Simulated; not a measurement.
# AlHBr₂ (singlet): geometry optimisation

Where does this start of AlHBr₂ (singlet) end when it is relaxed?

Program: an electronic-structure code, Gaussian basis. Level of theory: RKS PBE0/def2-TZVP. These are calculated values, not measurements.

## 1. Where the work starts

4 atoms, charge 0, spin multiplicity 1.

Atoms are counted from 1 here; the program's logs count them from 0.

Bond lengths: Al1–Br2 2.244 Å, Al1–Br3 2.244 Å, Al1–H4 1.515 Å. Angles: Br2–Al1–Br3 126.5°, Br2–Al1–H4 116.7°, Br3–Al1–H4 116.7°.

Coordinates:

```
Al   -0.41863   -0.73567   -0.08838
Br    1.81936   -0.85460    0.02322
Br   -1.66332    1.12882    0.00972
H    -1.16382   -2.04522   -0.24570
```

The start was built by rule and, where that kept it together, relaxed with GFN2-xTB. Sticks and bond lists go by distance. No spin-orbit coupling is included. 

## 2. The run

The input, in.yaml:

```yaml
crystal:
  periodic: [false, false, false]
  atoms:
    - {symbol: Al, position_ang: [-0.418627, -0.735666, -0.088380]}
    - {symbol: Br, position_ang: [1.819357, -0.854602, 0.023224]}
    - {symbol: Br, position_ang: [-1.663316, 1.128817, 0.009719]}
    - {symbol: H, position_ang: [-1.163822, -2.045220, -0.245704]}
basis:
  gaussian: {orbitals: def2-TZVP}
hamiltonian: {xc: pbe0}
relax: {f_tol: 0.004, max_steps: 80}
```

On the command line:

```console
dft run in.yaml --threads 1 --pin off --events-out ev --progress --plain --max-ram 2176MiB
```

Output:

```text
Functional definition: PBE0
  name "PBE0"
  cite "Adamo & Barone, J. Chem. Phys. 110, 6158 (1999) doi:10.1063/1.478522"
  cite "Perdew, Burke & Ernzerhof, Phys. Rev. Lett. 77, 3865 (1996) doi:10.1103/PhysRevLett.77.3865"
  parent pbe
  parameter a = 0.25
  parameter kappa = 0.804
  parameter beta = 0.06672455060314922
  exchange = (1 - a)*pbe_x(kappa = kappa, mu = beta*pi^2/3) + a*exact_x
  correlation = pbe_c(beta = beta)
1149 factors; their error is unknown
mean field evaluation 1: about -146688.9147 eV, gradient 1.3e1 eV
mean field evaluation 2: about -146689.1821 eV, gradient 8.8e0 eV
mean field evaluation 4: about -146689.3757 eV, gradient 3.1e-1 eV
mean field evaluation 8: about -146690.2566 eV, gradient 5.3e-1 eV
mean field evaluation 16: about -146690.2568 eV, gradient 2.2e-5 eV
mean field -146690.25684881 eV, -5390.7675089664 hartree, gradient 2.2e-5 eV, S^2 0.000000; 0 other end points of the search recorded, 0 dependent functions left out
the calculation of the forces begins
reference -146690.25687543 eV, -5390.7675099447 hartree; 42, 42 occupied and 97, 97 virtual orbitals, 1149 factors
relax step   1: F+E_penalty+E_count = -146690.25684881 eV  Δ(F+E_penalty+E_count) = +0.000e0 eV  max|allowed force component| = 7.172e-1 eV/Å  Δτ_max = 0.0000 Å  (27 SCF iters, accepted)
these checks for a lower state are left out or cut short: starts, cluster_reference, orbital_swaps, neighbouring_geometries, increment
1149 factors; their error is unknown
mean field -146690.30496799 eV, -5390.7692773139 hartree, gradient 3.7e-6 eV, S^2 0.000000; 0 other end points of the search recorded, 0 dependent functions left out
the calculation of the forces begins
reference -146690.30499433 eV, -5390.7692782818 hartree; 42, 42 occupied and 97, 97 virtual orbitals, 1149 factors
relax step   2: F+E_penalty+E_count = -146690.30496799 eV  Δ(F+E_penalty+E_count) = -4.812e-2 eV  max|allowed force component| = 1.633e-1 eV/Å  Δτ_max = 0.0890 Å  (31 SCF iters, accepted)
these checks for a lower state are left out or cut short: starts, cluster_reference, orbital_swaps, neighbouring_geometries, increment
1149 factors; their error is unknown
mean field evaluation 32: about -146690.3072 eV, gradient 1.5e-5 eV
mean field -146690.30722634 eV, -5390.7693603064 hartree, gradient 1.5e-5 eV, S^2 0.000000; 0 other end points of the search recorded, 0 dependent functions left out
the calculation of the forces begins
reference -146690.30725260 eV, -5390.7693612716 hartree; 42, 42 occupied and 97, 97 virtual orbitals, 1149 factors
relax step   3: F+E_penalty+E_count = -146690.30722634 eV  Δ(F+E_penalty+E_count) = -2.258e-3 eV  max|allowed force component| = 9.977e-3 eV/Å  Δτ_max = 0.0226 Å  (30 SCF iters, accepted)
these checks for a lower state are left out or cut short: starts, cluster_reference, orbital_swaps, neighbouring_geometries, increment
1149 factors; their error is unknown
mean field -146690.30723528 eV, -5390.7693606353 hartree, gradient 1.5e-5 eV, S^2 0.000000; 0 other end points of the search recorded, 0 dependent functions left out
the calculation of the forces begins
reference -146690.30726155 eV, -5390.7693616006 hartree; 42, 42 occupied and 97, 97 virtual orbitals, 1149 factors
relax step   4: F+E_penalty+E_count = -146690.30723528 eV  Δ(F+E_penalty+E_count) = -8.949e-6 eV  max|allowed force component| = 6.580e-4 eV/Å  Δτ_max = 0.0015 Å  (30 SCF iters, accepted)
1149 factors; their error is unknown
mean field evaluation 64: about -146690.3072 eV, gradient 3.0e-5 eV
mean field -146690.30723528 eV, -5390.7693606353 hartree, gradient 1.5e-5 eV, S^2 0.000000; 1 other end points of the search recorded, 0 dependent functions left out
the calculation of the forces begins
reference -146690.30726155 eV, -5390.7693616006 hartree; 42, 42 occupied and 97, 97 virtual orbitals, 1149 factors
Total energy: -146690.30726155 eV, -5390.7693616006 hartree
Atom 0 at    -0.445401    -0.782716    -0.094032 Å, force     0.000370     0.000651     0.000078 eV/Å
Atom 1 at     1.792995    -0.748194     0.031262 Å, force    -0.000658    -0.000057    -0.000041 eV/Å
Atom 2 at    -1.558397     1.160459     0.018266 Å, force     0.000287    -0.000595    -0.000037 eV/Å
Atom 3 at    -1.215605    -2.136220    -0.256636 Å, force     0.000001     0.000001     0.000000 eV/Å
Dipole moment:    -0.089700    -0.157632    -0.018937 e Å
```

It took 39 s on 1 thread of Intel Xeon Platinum 8488C, shared host; peak memory 0.35 GiB.

Along the way:

```tsv
step	energy from step 1 (eV)	largest force component (eV/Å)
1	0.0000	0.7172
2	-0.0481	0.1633
3	-0.0504	0.0100
4	-0.0504	0.0007
```

Distances of close pairs at the start and the end, largest changes first:

```tsv
bond	before (Å)	after (Å)	change (Å)
Al1–H4	1.515	1.566	+0.051
Al1–Br2	2.244	2.242	-0.002
Al1–Br3	2.244	2.242	-0.002
```

Mulliken charges at the end point, from the report:

```tsv
atom	value (e)
Al1	0.49
Br2	-0.22
Br3	-0.22
H4	-0.06
```

At the end: Bond lengths: Al1–Br2 2.242 Å, Al1–Br3 2.242 Å, Al1–H4 1.566 Å. Angles: Br2–Al1–Br3 118.6°, Br2–Al1–H4 120.7°, Br3–Al1–H4 120.7°.

## 3. Outcome

| quantity | value |
| --- | --- |
| steps | 4 |
| energy gained | 0.050 eV |
| shift from the start (rms) | 0.098 Å |
| total energy | -146690.3073 eV |
| dipole moment | 0.88 D |

**Reading.** The bonds of the start are those of the end. Al1–H4 went from 1.515 to 1.566 Å. No vibrations were run, so this is a stationary point, not a proven minimum, and this spin need not be the ground state's.
